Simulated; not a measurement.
The system is Bi2SO2.

```xyz
10
Lattice="3.8773 0.0000 0.0000 0.0000 11.9637 0.0000 0.0000 0.0000 3.8426" Properties=species:S:1:pos:R:3 pbc="T T T"
Bi    0.3128    4.2605    0.0000
Bi    3.5645    7.7032    0.0000
Bi    2.2514    1.7213    1.9213
Bi    1.6259   10.2424    1.9213
S     1.9386    5.9818    1.9213
S     0.0000    0.0000    0.0000
O     0.2288    2.9803    1.9213
O     3.6485    8.9834    1.9213
O     2.1674    3.0016    0.0000
O     1.7099    8.9621    0.0000
```

The cell comes from a database or a generator and needn't be the stable form of this composition.

* Program: an electronic-structure code
* Task: relaxation of cell and atoms
* Functional: PBEsol
* Potentials or basis: built-in PAW
* Cutoff: 420 eV (not typed: the program's choice for these potentials)
* k mesh: 7 × 3 × 7
* Occupations: fermi-dirac, width 0.05 eV
* Spin: no spin polarisation

At the start: volume 17.82 Å³/atom.

Question: How do energy, volume and symmetry change on relaxing?

Answer: It ends after 14 steps and the volume is 17.38 Å³/atom (-2.5 %); space group Pnnm (No. 58, to 0.05 Å).

Step by step:
| step | energy change (eV) | largest force (eV/Å) | volume (Å³) |
| --- | --- | --- | --- |
| 1 | 0.0000 | 0.1450 | 178.25 |
| 2 | -0.0214 | 0.0894 | 175.02 |
| 3 | -0.0220 | 0.0692 | 175.19 |
| 4 | -0.0255 | 0.0460 | 174.74 |
| 5 | -0.0271 | 0.0330 | 174.57 |
| 6 | -0.0296 | 0.0084 | 174.16 |
| 7 | -0.0299 | 0.0085 | 174.08 |
| 8 | -0.0303 | 0.0063 | 173.94 |
| 9 | -0.0302 | 0.0106 | 174.03 |
| 10 | -0.0304 | 0.0151 | 173.90 |
| 11 | -0.0303 | 0.0002 | 173.96 |
| 12 | -0.0226 | 0.0007 | 173.96 |
| 13 | -0.0230 | 0.0036 | 173.80 |
| 14 | -0.0228 | 0.0036 | 173.80 |

Final structure:
```
Bi S O
1.0
     3.82205    0.00000    0.00000
     0.00000   11.90837    0.00000
     0.00000    0.00000    3.81868
Bi S O
4 2 4
Direct
  0.02303 0.35770 0.00000
  0.97697 0.64230 0.00000
  0.52303 0.14230 0.50000
  0.47697 0.85770 0.50000
  0.50000 0.50000 0.50000
  0.00000 0.00000 0.00000
  0.01684 0.24991 0.50000
  0.98316 0.75009 0.50000
  0.51684 0.25009 0.00000
  0.48316 0.74991 0.00000
```

Caveat: the plane-wave basis is chosen anew once the cell has moved, so the energies of steps on either side of that aren't comparable; the pressure holds a Pulay correction of +0.3 GPa for the finite cutoff; the PAW data sets come from PBE, with cores solved anew for the run's functional, which leaves a small shift of forces and pressure.

Timing: the PBEsol cell relaxation behind this (10 atoms in its input) took 83 s of wall time on 4 threads of Arm Neoverse V2, with a peak memory of 0.71 GiB. The command was `dft run input.yaml --threads 4 --pin off --max-ram 11264MiB --backend cpu --events-out ev --progress --plain --runs-dir out`. The host was shared, and the program was a development build.
